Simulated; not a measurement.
**AlN: single point**

Aim: for AlN, 2 runs in a chain (single point).

Method: DFT PBE, scalar-relativistic, plane waves, PAW, and further levels as typed in the inputs.

**The experiment to reproduce.**

From “Structural and optical properties of self-assembled AlN nanowires grown on SiO2/Si substrates by molecular beam epitaxy”, 2024, arxiv:2402.00216, for a bulk crystal of AlN at 0 K: band gap 6.0343 eV (an exciton energy, a little under the gap).

How close the calculation comes is told below.

## (1) The starting structure

Symmetry: P6_3mc, No. 186, hexagonal system. The conventional cell has a = 3.110 Å, b = 3.110 Å, c = 4.980 Å, α = 90.00°, β = 90.00°, γ = 120.00°. Al (site symmetry 3m) has 4 N at 1.89 to 1.90 Å as nearest neighbours. Around N (site symmetry 3m) lie 4 Al at 1.89 to 1.90 Å.

Coordinates:

```
CELL_PARAMETERS angstrom
6.22000 0.00000 0.00000
-3.11000 5.38668 0.00000
0.00000 0.00000 9.96000
ATOMIC_POSITIONS crystal
Al 0.16667 0.33333 0.00000
Al 0.33333 0.16667 0.25000
N 0.16667 0.33333 0.19100
N 0.33333 0.16667 0.44100
Al 0.16667 0.33333 0.50000
Al 0.33333 0.16667 0.75000
N 0.16667 0.33333 0.69100
N 0.33333 0.16667 0.94100
Al 0.16667 0.83333 0.00000
Al 0.33333 0.66667 0.25000
N 0.16667 0.83333 0.19100
N 0.33333 0.66667 0.44100
Al 0.16667 0.83333 0.50000
Al 0.33333 0.66667 0.75000
N 0.16667 0.83333 0.69100
N 0.33333 0.66667 0.94100
Al 0.66667 0.33333 0.00000
Al 0.83333 0.16667 0.25000
N 0.66667 0.33333 0.19100
N 0.83333 0.16667 0.44100
Al 0.66667 0.33333 0.50000
Al 0.83333 0.16667 0.75000
N 0.66667 0.33333 0.69100
N 0.83333 0.16667 0.94100
Al 0.66667 0.83333 0.00000
Al 0.83333 0.66667 0.25000
N 0.66667 0.83333 0.19100
N 0.83333 0.66667 0.44100
Al 0.66667 0.83333 0.50000
Al 0.83333 0.66667 0.75000
N 0.66667 0.83333 0.69100
N 0.83333 0.66667 0.94100
```

## (2) Single point: AlN, no spin

input.yaml reads:

```yaml
crystal:
  lattice:
    - [6.22, 0.0, 0.0]
    - [-3.11, 5.3866780115, 0.0]
    - [0.0, 0.0, 9.96]
  atoms:
    - { symbol: Al, position: [0.1666666667, 0.3333333333, 0.0] }
    - { symbol: Al, position: [0.3333333333, 0.1666666667, 0.25] }
    - { symbol: "N", position: [0.1666666667, 0.3333333333, 0.191] }
    - { symbol: "N", position: [0.3333333333, 0.1666666667, 0.441] }
    - { symbol: Al, position: [0.1666666667, 0.3333333333, 0.5] }
    - { symbol: Al, position: [0.3333333333, 0.1666666667, 0.75] }
    - { symbol: "N", position: [0.1666666667, 0.3333333333, 0.691] }
    - { symbol: "N", position: [0.3333333333, 0.1666666667, 0.941] }
    - { symbol: Al, position: [0.1666666667, 0.8333333333, 0.0] }
    - { symbol: Al, position: [0.3333333333, 0.6666666667, 0.25] }
    - { symbol: "N", position: [0.1666666667, 0.8333333333, 0.191] }
    - { symbol: "N", position: [0.3333333333, 0.6666666667, 0.441] }
    - { symbol: Al, position: [0.1666666667, 0.8333333333, 0.5] }
    - { symbol: Al, position: [0.3333333333, 0.6666666667, 0.75] }
    - { symbol: "N", position: [0.1666666667, 0.8333333333, 0.691] }
    - { symbol: "N", position: [0.3333333333, 0.6666666667, 0.941] }
    - { symbol: Al, position: [0.6666666667, 0.3333333333, 0.0] }
    - { symbol: Al, position: [0.8333333333, 0.1666666667, 0.25] }
    - { symbol: "N", position: [0.6666666667, 0.3333333333, 0.191] }
    - { symbol: "N", position: [0.8333333333, 0.1666666667, 0.441] }
    - { symbol: Al, position: [0.6666666667, 0.3333333333, 0.5] }
    - { symbol: Al, position: [0.8333333333, 0.1666666667, 0.75] }
    - { symbol: "N", position: [0.6666666667, 0.3333333333, 0.691] }
    - { symbol: "N", position: [0.8333333333, 0.1666666667, 0.941] }
    - { symbol: Al, position: [0.6666666667, 0.8333333333, 0.0] }
    - { symbol: Al, position: [0.8333333333, 0.6666666667, 0.25] }
    - { symbol: "N", position: [0.6666666667, 0.8333333333, 0.191] }
    - { symbol: "N", position: [0.8333333333, 0.6666666667, 0.441] }
    - { symbol: Al, position: [0.6666666667, 0.8333333333, 0.5] }
    - { symbol: Al, position: [0.8333333333, 0.6666666667, 0.75] }
    - { symbol: "N", position: [0.6666666667, 0.8333333333, 0.691] }
    - { symbol: "N", position: [0.8333333333, 0.6666666667, 0.941] }
scf:
  occupations: { method: fixed }
  n_extra_bands: 4
output:
  eigenvalues: true
  core_levels: { shells: { Al: "2p" }, eps_inf: 4.4 }
  write_density: true
  write_potential: true
  elf: true
  volumetric_format: npy
kpoints:
  mp_grid: { grid: [3, 3, 2] }
hamiltonian:
  xc: pbe
```

Started as:

```sh
$ dft run input.yaml --threads 4 --pin off --max-ram 11776MiB --backend cpu --events-out ev --progress --plain --runs-dir out
```

What it wrote:

```text
Warning: RAYON_NUM_THREADS=4 ignored (pool sized by the plan → 4); use --threads N
scf.n_extra_bands = 4 over 64 filled bands (N_el = 128.0): the run solves 68 bands
Engine: dft, x86_64-unknown-linux-gnu
Pseudopotentials: kind: paw
Pseudopotential: Al, paw, valence charge 3, recommended cutoff 420 eV (normal), Al.paw
Pseudopotential: N, paw, valence charge 5, recommended cutoff 420 eV (normal), N.paw
Functional definition: PBE
  parameter kappa = 0.804
  parameter beta = 0.06672455060314922
  exchange = pbe_x(kappa = kappa, mu = beta*pi^2/3)
  correlation = pbe_c(beta = beta)
Crystal: 32 atoms, lattice volume = 333.711 Å³
Basis set: ecut = 420 eV, 6537 PW (Γ)
Bands: 68, of which v1, the nominal top of the filled ones, is band 64 counted from 1 (63 counted from 0)
Symmetry: 96 space group operations
Space group: P63mc (ITA 186), of the structure as read, at distance tolerance 6.9e-5 Å
k-points: 6 of 18
Non-local potential: Al, projectors of the file, l = 0: 2, l = 1: 2, l = 2: 1
Non-local potential: N, projectors of the file, l = 0: 2, l = 1: 2, l = 2: 1
PAW form: soft (Blöchl's): semilocal exchange-correlation on the pseudo side does not see the compensation charge
PAW one-centre angular grid: Al, 110 points (default); XC on 64 Gauss nodes
PAW one-centre angular grid: N, 110 points (default); XC on 64 Gauss nodes
Initial density: superposition of atomic densities (neutral atoms: chi_scale 0, normalization atom), corrected by the library's trained network
Initial wavefunctions: pseudopotential atomic-orbital guess
Functional: x = pbe(κ = 0.804, μ = 0.2195149727645171), c = pbe(β = 0.06672455060314922)
SCF iter   1: F=—  HF=-14787.965395 eV  |F-HF|=—  |Δ(HF+E_count)|=         —  Δρ=8.03e-4  dr2=9.53e-4  ethr=1.77e-3  ⟨swp⟩=5.0  Hψ=1881  notcnv=0  defer=4
preconditioner: auto → Resta (q_TF=auto, 2.326 Å⁻¹)  ε∞=5.3  [insulator: Δε(μ)=4.200 eV  Ē_g=11.032 eV  n_scr=66 (ndim 8)  ℏωp=23.0 eV  f_vac=0.000  ε∞_Penn≈5.3]
SCF iter   2: F=—  HF=-14787.965737 eV  |F-HF|=—  |Δ(HF+E_count)|=   3.42e-4  Δρ=4.41e-4  dr2=2.45e-4  ethr=7.44e-7  ⟨swp⟩=2.7  Hψ=925  notcnv=0  defer=5
SCF iter   3: F=—  HF=-14787.966450 eV  |F-HF|=—  |Δ(HF+E_count)|=   7.13e-4  Δρ=6.22e-5  dr2=9.80e-6  ethr=1.92e-7  ⟨swp⟩=2.0  Hψ=811  notcnv=0  defer=5
SCF iter   4: F=—  HF=-14787.966433 eV  |F-HF|=—  |Δ(HF+E_count)|=   1.78e-5  Δρ=1.73e-5  dr2=5.65e-7  ethr=7.66e-9  ⟨swp⟩=2.0  Hψ=746  notcnv=0  defer=2
iter 5 did not close the SCF: its close was put off for the readings that it lacked (scf_convergence_deferred on its scf_iter line)
SCF iter   5: F=-14787.966433 eV  HF=-14787.966433 eV  |F-HF|=4.94e-8  |Δ(HF+E_count)|=   6.49e-7  Δρ=5.63e-6  dr2=7.13e-8  ethr=4.41e-10  ⟨swp⟩=2.0  Hψ=784  notcnv=0  defer=2
SCF iter   6: F=-14787.966433 eV  HF=-14787.966433 eV  |F-HF|=1.27e-9  |Δ(HF+E_count)|=   2.00e-8  Δρ=1.03e-6  dr2=2.88e-9  ethr=5.57e-11  ⟨swp⟩=4.3  Hψ=1685  notcnv=0
SCF 1 converged in 6 iterations: F = -14787.966433 eV  dr2 = 2.88e-9
── core hole 1/1: 2p of Al 0 ──
── 2p of Al 0: 63.967 eV over the cell without the hole, in 10 iterations ──
SCF converged after 6 iterations
Free energy (F): -14787.966433 eV
Harris-Foulkes:  -14787.966433 eV  (|F-HF|=1.27e-9)
Internal energy: -14787.966433 eV  (E = F + TS)
E sigma→0 (E₀):  -14787.966433 eV
Fermi energy:    7.172606 eV
--- Per-component energies (eV) ---
  E_band       = 245.436923
  E_kinetic    = 2553.174875
  E_local      = -3582.973734  (includes V_loc(G=0)·N_el)
  E_nonlocal   = 886.992192
  E_hartree    = 1244.616212
  E_xc         = -1630.245239
  E_vxc        = -1728.533207  (∫ρ·V_xc dr)
  E_paw        = -9522.797907  (= ΣΔE_a)
  E_vpaw       = -372.456132  (= ΣTr[D̂ρ^β])
  E_aug_tail   = 0.001554  (compensation charges beyond the density's cutoff)
  E_ewald      = -4736.734387
  E_smearing   = -0.000000  (= −TS)
  E_closure    = -0.000000  (closes the sum)
  Σ components = -14787.966433   (vs F -14787.966433, Δ=0.00e0)
--- Band table (eV; the first three rows and the last of 6) ---
  k-point 0: bands = ["-8.0162", "-7.1289", "-7.1289", "-6.0514", "-6.0514", "-6.0514", "-5.8710", "-5.6780", "-5.6780", "-5.6780", "-5.6780", "-5.6780", "-5.6780", "-5.3568", "-5.3568", "-5.3568", "1.1789", "1.5691", "1.5691", "1.5691", "1.5691", "1.5691", "1.5691", "1.7196", "1.7196", "1.7196", "3.0027", "3.0027", "3.0027", "3.8296", "3.8296", "3.8296", "3.8398", "3.8398", "5.0788", "5.0788", "5.0788", "5.3984", "5.3984", "5.3984", "5.7013", "5.7013", "5.7013", "5.7013", "5.7013", "5.7013", "5.8069", "5.8069", "5.8069", "5.8069", "5.8069", "5.8069", "6.3021", "6.3021", "6.4742", "6.4742", "6.4742", "6.6164", "6.6164", "6.6164", "6.6164", "6.9500", "6.9500", "7.1726", "11.3757", "12.4874", "12.4874", "12.4874"]
  k-point 1: bands = ["-7.7794", "-7.7794", "-6.3033", "-6.3033", "-5.9393", "-5.9393", "-5.9393", "-5.9393", "-5.9393", "-5.9393", "-5.4424", "-5.4424", "-5.4424", "-5.4424", "-5.4424", "-5.4424", "1.4779", "1.4779", "1.4779", "1.4779", "1.4779", "1.4779", "1.9762", "1.9762", "2.3190", "2.3190", "2.3190", "2.3190", "2.3190", "2.3190", "4.6049", "4.6049", "4.6049", "4.6049", "4.6049", "4.6049", "5.2494", "5.2494", "5.2494", "5.2494", "5.2494", "5.2494", "5.9651", "5.9651", "5.9723", "5.9723", "5.9723", "5.9723", "5.9723", "5.9723", "6.2271", "6.2271", "6.2271", "6.2271", "6.2271", "6.2271", "6.3922", "6.3922", "6.3922", "6.3922", "6.8503", "6.8503", "6.8503", "6.8503", "12.2412", "12.2412", "12.2412", "12.2412"]
  k-point 2: bands = ["-7.6695", "-6.8310", "-6.8310", "-6.7749", "-6.1249", "-6.1249", "-6.1217", "-6.1217", "-5.6982", "-5.6982", "-5.6982", "-5.6982", "-5.6835", "-5.3510", "-5.2943", "-5.2943", "1.5952", "2.0140", "2.0140", "2.0140", "2.0140", "2.2118", "2.2118", "2.4159", "2.4159", "2.6642", "2.7482", "3.2430", "3.2430", "3.6525", "3.6525", "3.6861", "3.6861", "3.8438", "4.3824", "4.3824", "4.5423", "4.5423", "4.5423", "4.5423", "4.8866", "5.3239", "5.6101", "5.6101", "5.6390", "5.6390", "5.6648", "5.7229", "5.7229", "5.8431", "5.8431", "5.9055", "5.9055", "5.9117", "6.1756", "6.1756", "6.1756", "6.1756", "6.3033", "6.3599", "6.3599", "6.6136", "6.8712", "7.0002", "12.6526", "12.9477", "12.9477", "13.0974"]
  k-point 5: bands = ["-6.8448", "-6.8448", "-6.8448", "-6.8448", "-6.8448", "-6.8448", "-5.7072", "-5.7072", "-5.7072", "-5.7072", "-5.7072", "-5.7072", "-5.4967", "-5.4967", "-5.4967", "-5.4967", "2.4804", "2.4804", "2.4804", "2.4804", "2.4804", "2.4804", "2.6061", "2.6061", "2.7315", "2.7315", "2.7315", "2.7315", "3.5726", "3.5726", "3.5726", "3.5726", "3.5726", "3.5726", "4.2206", "4.2206", "4.4469", "4.4469", "4.4469", "4.4469", "4.4469", "4.4469", "5.2444", "5.2444", "5.2444", "5.2444", "5.2444", "5.2444", "5.6940", "5.6940", "5.6940", "5.6940", "6.0280", "6.0280", "6.0280", "6.0280", "6.0280", "6.0280", "6.6224", "6.6224", "6.6224", "6.6224", "6.6224", "6.6224", "13.0686", "13.0686", "13.7488", "13.7488"]
--- Core levels from the valence top (the input states a gap; a hole's nearest image at 6.2 Å) ---
  the holes have spin, beside a run without
  atom         alike  shell      binding/eV   shift/eV difference/eV images/eV   SCF
  Al 0            16     2p          71.798     +0.000        63.967    +0.599    10
  the dataset of Al with a 2p hole: scattering error 0.001 eV (0.004 eV in the local channel); free atom: scalar-relativistic, large and small components
  the two lines of Al's 2p: 2p1/2 +0.276 eV and 2p3/2 -0.138 eV off its levels, 1 : 2 in strength
  Al 0 2p: no_plateau
  the highest filled level without a hole stands at 7.1726 eV, at the point (0.0000, 0.0000, 0.0000)
  Al 0 2p: the alignment adds +0.0599 eV (standard deviation 0.0720 over 20 far atoms)
  a level is its difference with the images' term at an eps_inf of 4.4, the alignment and the highest filled level
```

Wall time 6 s (4 threads of Intel Xeon 6975P-C (Granite Rapids), shared host); peak memory 0.97 GiB.

(Continued in part 2 of 2.)
